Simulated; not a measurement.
# C₄H₁₂AgPS: a spread of methods and bases

How do the results and run time of C₄H₁₂AgPS respond when the settings are drawn wide?

Computed with an electronic-structure code, Gaussian basis. Level: the settings change from run to run.

## Step 1: The relaxed structure

The structure was relaxed beforehand with PBE0-D4 in a triple-zeta def2 set. Ag takes a core potential in def2 sets; no spin-orbit term is included.

19 atoms, charge 0, spin multiplicity 1.

Atoms are counted from 1 here; the program's logs count them from 0.

Bond lengths: C1–S2 1.821 Å, C1–H8 1.091 Å, C1–H9 1.092 Å, C1–H10 1.091 Å, S2–Ag3 2.320 Å, Ag3–P4 2.348 Å, P4–C5 1.820 Å, P4–C6 1.820 Å, P4–C7 1.820 Å, C5–H11 1.093 Å, C5–H12 1.091 Å, C5–H13 1.091 Å, C6–H14 1.091 Å, C6–H15 1.093 Å, C6–H16 1.091 Å, C7–H17 1.091 Å, C7–H18 1.093 Å, C7–H19 1.091 Å. Angles: S2–C1–H8 111.9°, S2–C1–H9 107.5°, S2–C1–H10 111.9°, H8–C1–H9 108.1°, H8–C1–H10 109.1°, H9–C1–H10 108.1°, C1–S2–Ag3 104.7°, S2–Ag3–P4 177.5°, Ag3–P4–C5 115.1°, Ag3–P4–C6 115.1°, Ag3–P4–C7 115.8°, C5–P4–C6 103.1°, C5–P4–C7 103.0°, C6–P4–C7 103.0°, P4–C5–H11 111.3°, P4–C5–H12 109.4°, P4–C5–H13 109.4°, H11–C5–H12 109.4° and more.

## Step 2: wB97X-V/def2-mTZVPP

Set apart from the defaults: atoms shaken by 0.03 Å, relativity set to none.

Contents of in.yaml:

```yaml
crystal:
  periodic: [false, false, false]
  atoms:
    - {symbol: C, position_ang: [-2.616596, 3.557266, 0.557429]}
    - {symbol: S, position_ang: [-0.916775, 3.467711, 1.252565]}
    - {symbol: Ag, position_ang: [-0.139778, 1.329064, 0.610376]}
    - {symbol: P, position_ang: [0.704370, -0.709518, -0.066707]}
    - {symbol: C, position_ang: [2.431552, -0.764885, -0.593375]}
    - {symbol: C, position_ang: [-0.162236, -1.473613, -1.486963]}
    - {symbol: C, position_ang: [0.588111, -2.032159, 1.226790]}
    - {symbol: H, position_ang: [-3.273935, 2.768111, 1.053661]}
    - {symbol: H, position_ang: [-3.012492, 4.488332, 0.865137]}
    - {symbol: H, position_ang: [-2.634150, 3.473952, -0.509828]}
    - {symbol: H, position_ang: [2.770151, -1.771856, -0.835436]}
    - {symbol: H, position_ang: [2.583446, -0.066715, -1.402275]}
    - {symbol: H, position_ang: [3.014331, -0.388464, 0.302957]}
    - {symbol: H, position_ang: [-0.018159, -0.865971, -2.391362]}
    - {symbol: H, position_ang: [0.310789, -2.453308, -1.776814]}
    - {symbol: H, position_ang: [-1.199376, -1.593490, -1.275416]}
    - {symbol: H, position_ang: [1.077831, -1.764033, 2.080043]}
    - {symbol: H, position_ang: [0.951594, -2.986783, 0.818268]}
    - {symbol: H, position_ang: [-0.474776, -2.191061, 1.495027]}
basis:
  gaussian: {orbitals: def2-mTZVPP}
hamiltonian: {xc: {name: wB97X-V}, pseudopotentials: {relativity: none}}
output: {forces: true}
```

Started as:

```bash
$ dft run in.yaml --threads 4 --pin off --events-out ev --progress --plain --max-ram 41984MiB --backend cpu
```

The log of the run, cut to the lines that bear on the results:

```text
Functional definition: wB97X-V
  name "wB97X-V"
  cite "Mardirossian & Head-Gordon, Phys. Chem. Chem. Phys. 16, 9904 (2014) doi:10.1039/C3CP54374A"
  cite "Becke, J. Chem. Phys. 107, 8554 (1997) doi:10.1063/1.475007"
  cite "Vydrov & Van Voorhis, J. Chem. Phys. 133, 244103 (2010) doi:10.1063/1.3521275"
[...]
      + integral(e_c_pw_opposite_spin*poly(b97_u_opposite, cos0, cos1)) + vv10(b, c)
2164 factors; integrals over basis functions are off by at most 1.3e-3 eV
525 factors; integrals over basis functions are off by at most 1.1e-5 eV
[...]
mean field -28466.25584451 eV, -1046.1156071645 hartree, gradient 7.4e-6 eV, S^2 0.000000; 0 other end points of the search recorded, 0 dependent functions left out
[...]
reference -28466.25584162 eV, -1046.1156070583 hartree; 43, 43 occupied and 180, 180 virtual orbitals, 2164 factors
Total energy: -28466.25584162 eV, -1046.1156070583 hartree
Atom 0 at    -2.616596     3.557266     0.557429 Å, force    -0.244951    -1.953423     1.491100 eV/Å
Atom 1 at    -0.916775     3.467711     1.252565 Å, force     0.125070    -0.235963    -0.134159 eV/Å
Atom 2 at    -0.139778     1.329064     0.610376 Å, force    -0.245496     0.848869     0.149008 eV/Å
Atom 3 at     0.704370    -0.709518    -0.066707 Å, force    -0.497247    -0.936123     0.104503 eV/Å
Atom 4 at     2.431552    -0.764885    -0.593375 Å, force     0.804171     0.424837     1.720657 eV/Å
Atom 5 at    -0.162236    -1.473613    -1.486963 Å, force     1.628212    -0.692365    -0.899329 eV/Å
Atom 6 at     0.588111    -2.032159     1.226790 Å, force    -1.986675    -0.935070    -2.826129 eV/Å
Atom 7 at    -3.273935     2.768111     1.053661 Å, force     0.748446     0.838963    -0.866725 eV/Å
Atom 8 at    -3.012492     4.488332     0.865137 Å, force    -0.492770     1.232195     0.163887 eV/Å
Atom 9 at    -2.634150     3.473952    -0.509828 Å, force    -0.069762    -0.113148    -0.683991 eV/Å
Atom 10 at     2.770151    -1.771856    -0.835436 Å, force     0.011601    -0.074423    -0.162023 eV/Å
Atom 11 at     2.583446    -0.066715    -1.402275 Å, force     0.164862     0.179420    -0.418062 eV/Å
Atom 12 at     3.014331    -0.388464     0.302957 Å, force    -0.324259    -0.397322    -1.034526 eV/Å
Atom 13 at    -0.018159    -0.865971    -2.391362 Å, force    -0.272180     0.244389     0.283634 eV/Å
Atom 14 at     0.310789    -2.453308    -1.776814 Å, force    -0.515080     0.584703     0.585227 eV/Å
Atom 15 at    -1.199376    -1.593490    -1.275416 Å, force    -0.953233    -0.151021     0.068417 eV/Å
Atom 16 at     1.077831    -1.764033     2.080043 Å, force     1.629857     0.758960     2.455104 eV/Å
Atom 17 at     0.951594    -2.986783     0.818268 Å, force     0.138432     0.170141     0.180380 eV/Å
Atom 18 at    -0.474776    -2.191061     1.495027 Å, force     0.351003     0.206381    -0.176975 eV/Å
Dipole moment:     0.506603    -1.766932    -0.636481 e Å
```

It took 15 s on 4 threads of AMD EPYC 7R13, shared host; peak memory 1.1 GiB.

Largest force 3.579 eV/Å, dipole 9.34 D.

## Step 3: PBE-QIDH/def2-TZVPP

Contents of in.yaml:

```yaml
crystal:
  periodic: [false, false, false]
  atoms:
    - {symbol: C, position_ang: [-2.618113, 3.554543, 0.604899]}
    - {symbol: S, position_ang: [-0.913965, 3.446943, 1.236411]}
    - {symbol: Ag, position_ang: [-0.170064, 1.353536, 0.569461]}
    - {symbol: P, position_ang: [0.675039, -0.742300, -0.067699]}
    - {symbol: C, position_ang: [2.435351, -0.757665, -0.529051]}
    - {symbol: C, position_ang: [-0.135495, -1.493019, -1.513965]}
    - {symbol: C, position_ang: [0.569081, -2.055173, 1.188203]}
    - {symbol: H, position_ang: [-3.260842, 2.785544, 1.034818]}
    - {symbol: H, position_ang: [-3.014643, 4.529678, 0.894243]}
    - {symbol: H, position_ang: [-2.654719, 3.482312, -0.482642]}
    - {symbol: H, position_ang: [2.761799, -1.759849, -0.818137]}
    - {symbol: H, position_ang: [2.597730, -0.070425, -1.360705]}
    - {symbol: H, position_ang: [3.034692, -0.413017, 0.315061]}
    - {symbol: H, position_ang: [-0.039716, -0.824585, -2.370905]}
    - {symbol: H, position_ang: [0.307999, -2.461281, -1.759426]}
    - {symbol: H, position_ang: [-1.198330, -1.626391, -1.306320]}
    - {symbol: H, position_ang: [1.115988, -1.747472, 2.080768]}
    - {symbol: H, position_ang: [0.982952, -2.996149, 0.816866]}
    - {symbol: H, position_ang: [-0.474745, -2.205221, 1.468141]}
basis:
  gaussian: {orbitals: def2-TZVPP}
hamiltonian: {xc: {name: PBE-QIDH}}
output: {forces: true}
```

Started as:

```bash
$ dft run in.yaml --threads 4 --pin off --events-out ev --progress --plain --max-ram 41984MiB --backend cuda --devices 0, --max-vram 37GiB
```

The log of the run, cut to the lines that bear on the results:

```text
Functional definition: PBE-QIDH
  name "PBE-QIDH"
  cite "Brémond, Sancho-García, Pérez-Jiménez & Adamo, J. Chem. Phys. 141, 031101 (2014) doi:10.1063/1.4890314"
  cite "Perdew, Burke & Ernzerhof, Phys. Rev. Lett. 77, 3865 (1996) doi:10.1103/PhysRevLett.77.3865"
[...]
2534 factors; integrals over basis functions are off by at most 1.1e-3 eV
[...]
mean field -28435.09674978 eV, -1044.9705315535 hartree, gradient 3.8e-6 eV, S^2 0.000000; 0 other end points of the search recorded, 0 dependent functions left out
14 core orbitals not correlated: weight in the atoms' cores, before any rotation towards them, 1.000 or more for the frozen orbitals, at most 0.000 for the correlated occupied ones
reference -28435.09676965 eV, -1044.9705322837 hartree; 29, 29 occupied and 389, 389 virtual orbitals, 2534 factors
second order -53.48769464 eV of doubles, -0.00000000 eV of singles
[...]
Atom 9 at    -2.654719     3.482312    -0.482642 Å, force     0.012270     0.008068     0.190090 eV/Å
Atom 10 at     2.761799    -1.759849    -0.818137 Å, force    -0.070763     0.160554     0.049996 eV/Å
Atom 11 at     2.597730    -0.070425    -1.360705 Å, force    -0.033121    -0.110887     0.130334 eV/Å
Atom 12 at     3.034692    -0.413017     0.315061 Å, force    -0.102607    -0.057551    -0.129989 eV/Å
Atom 13 at    -0.039716    -0.824585    -2.370905 Å, force    -0.008653    -0.103386     0.139911 eV/Å
Atom 14 at     0.307999    -2.461281    -1.759426 Å, force    -0.062392     0.162253     0.052922 eV/Å
Atom 15 at    -1.198330    -1.626391    -1.306320 Å, force     0.172079     0.021990    -0.025275 eV/Å
Atom 16 at     1.115988    -1.747472     2.080768 Å, force    -0.082751    -0.044593    -0.147513 eV/Å
Atom 17 at     0.982952    -2.996149     0.816866 Å, force    -0.065395     0.165482     0.045686 eV/Å
Atom 18 at    -0.474745    -2.205221     1.468141 Å, force     0.165128     0.026481    -0.051671 eV/Å
Dipole moment:     0.483303    -1.716845    -0.604974 e Å
```

Run time: 12 s. Hardware: 1 × H100 (card shared with other runs) with 4 threads of AMD EPYC 7R13, shared host; peak host memory 2.5 GiB.

Largest force 0.193 eV/Å, dipole 9.05 D.

## Step 4: rPW86-PBE/def2-SVP

This run has D3(BJ) dispersion.

in.yaml, as its differences from that of step 3:

```diff
@@ -23,4 +23,3 @@
 basis:
-  gaussian: {orbitals: def2-TZVPP}
-hamiltonian: {xc: {name: PBE-QIDH}}
-output: {forces: true}
+  gaussian: {orbitals: def2-SVP}
+hamiltonian: {xc: {name: rPW86-PBE}, dispersion: d3bj}
```

Started as:

```bash
$ dft run in.yaml --threads 4 --pin off --events-out ev --progress --plain --max-ram 41984MiB --backend cpu
```

The log of the run:

```text
Functional definition: rPW86-PBE
  name "rPW86-PBE"
  cite "Murray, Lee & Langreth, J. Chem. Theory Comput. 5, 2754 (2009) doi:10.1021/ct900365q"
  cite "Perdew, Burke & Ernzerhof, Phys. Rev. Lett. 77, 3865 (1996) doi:10.1103/PhysRevLett.77.3865"
  parent pbe
  exchange = rpw86_x
  correlation = pbe_c
2022 factors; their error is unknown
mean field evaluation 1: about -28470.9952 eV, gradient 9.4e1 eV
mean field evaluation 2: about -28439.6259 eV, gradient 1.4e2 eV
mean field evaluation 4: about -28492.7324 eV, gradient 1.0e1 eV
mean field evaluation 8: about -28493.0620 eV, gradient 3.4e-1 eV
mean field evaluation 16: about -28492.9910 eV, gradient 7.0e-4 eV
mean field -28492.99103223 eV, -1047.0981071915 hartree, gradient 3.0e-5 eV, S^2 0.000000; 0 other end points of the search recorded, 0 dependent functions left out
reference -28492.99119311 eV, -1047.0981131036 hartree; 43, 43 occupied and 140, 140 virtual orbitals, 2022 factors
Total energy: -28493.54590721 eV, -1047.1184984707 hartree
```

Wall time 4.7 s (4 threads of AMD EPYC 7R13, shared host); peak memory 0.41 GiB.

## Step 5: BLYP/def2-SVP

This run has atoms shaken by 0.03 Å.

Contents of in.yaml:

```yaml
crystal:
  periodic: [false, false, false]
  atoms:
    - {symbol: C, position_ang: [-2.613665, 3.538433, 0.630332]}
    - {symbol: S, position_ang: [-0.908140, 3.465104, 1.254317]}
    - {symbol: Ag, position_ang: [-0.204621, 1.291188, 0.580583]}
    - {symbol: P, position_ang: [0.693975, -0.770040, -0.083047]}
    - {symbol: C, position_ang: [2.503702, -0.724075, -0.601620]}
    - {symbol: C, position_ang: [-0.136541, -1.542523, -1.465562]}
    - {symbol: C, position_ang: [0.555792, -2.019811, 1.191430]}
    - {symbol: H, position_ang: [-3.262192, 2.752801, 1.013611]}
    - {symbol: H, position_ang: [-3.052411, 4.501867, 0.859130]}
    - {symbol: H, position_ang: [-2.687837, 3.505684, -0.520080]}
    - {symbol: H, position_ang: [2.712654, -1.712023, -0.901611]}
    - {symbol: H, position_ang: [2.602983, -0.050680, -1.391971]}
    - {symbol: H, position_ang: [3.081684, -0.409689, 0.312665]}
    - {symbol: H, position_ang: [-0.037444, -0.846965, -2.336170]}
    - {symbol: H, position_ang: [0.360692, -2.475636, -1.726644]}
    - {symbol: H, position_ang: [-1.172899, -1.619486, -1.324251]}
    - {symbol: H, position_ang: [1.126275, -1.769504, 2.103771]}
    - {symbol: H, position_ang: [0.988076, -2.994700, 0.826368]}
    - {symbol: H, position_ang: [-0.426394, -2.157092, 1.474002]}
basis:
  gaussian: {orbitals: def2-SVP}
hamiltonian: {xc: {name: BLYP}}
output: {forces: true}
```

Launched as before.

The log of the run, cut to the lines that bear on the results:

```text
Functional definition: BLYP
  name "BLYP"
  cite "Becke, Phys. Rev. A 38, 3098 (1988) doi:10.1103/PhysRevA.38.3098"
  cite "Lee, Yang & Parr, Phys. Rev. B 37, 785 (1988) doi:10.1103/PhysRevB.37.785"
[...]
2022 factors; their error is unknown
[...]
mean field -28454.26843157 eV, -1045.6750778643 hartree, gradient 3.1e-5 eV, S^2 0.000000; 0 other end points of the search recorded, 0 dependent functions left out
[...]
reference -28454.26890012 eV, -1045.6750950833 hartree; 43, 43 occupied and 140, 140 virtual orbitals, 2022 factors
Total energy: -28454.26890012 eV, -1045.6750950833 hartree
Atom 0 at    -2.613665     3.538433     0.630332 Å, force    -0.191231    -0.098788    -2.146366 eV/Å
Atom 1 at    -0.908140     3.465104     1.254317 Å, force     0.552139    -0.213569     0.192999 eV/Å
Atom 2 at    -0.204621     1.291188     0.580583 Å, force    -0.053551     0.681978     0.134292 eV/Å
[...]
Atom 9 at    -2.687837     3.505684    -0.520080 Å, force     0.214687    -0.168763     1.051266 eV/Å
Atom 10 at     2.712654    -1.712023    -0.901611 Å, force     0.918002    -1.796727    -0.557430 eV/Å
Atom 11 at     2.602983    -0.050680    -1.391971 Å, force     0.370032     1.605096    -1.705446 eV/Å
Atom 12 at     3.081684    -0.409689     0.312665 Å, force    -0.093408    -0.187584    -0.697378 eV/Å
Atom 13 at    -0.037444    -0.846965    -2.336170 Å, force     0.092772    -0.219459     0.105036 eV/Å
Atom 14 at     0.360692    -2.475636    -1.726644 Å, force    -0.042027    -0.741125    -0.206682 eV/Å
Atom 15 at    -1.172899    -1.619486    -1.324251 Å, force    -2.080524    -0.520208     0.532655 eV/Å
Atom 16 at     1.126275    -1.769504     2.103771 Å, force     0.061300     0.249300     0.058470 eV/Å
Atom 17 at     0.988076    -2.994700     0.826368 Å, force    -0.311299     0.249403     0.162390 eV/Å
Atom 18 at    -0.426394    -2.157092     1.474002 Å, force    -2.899833    -0.379297     0.685248 eV/Å
Dipole moment:     0.450971    -1.576154    -0.560775 e Å
```

Wall time 2.8 s (4 threads of AMD EPYC 7R13, shared host); peak memory 0.3 GiB.

Largest force 3.653 eV/Å, dipole 8.32 D.

(Continued in part 2 of 2.)
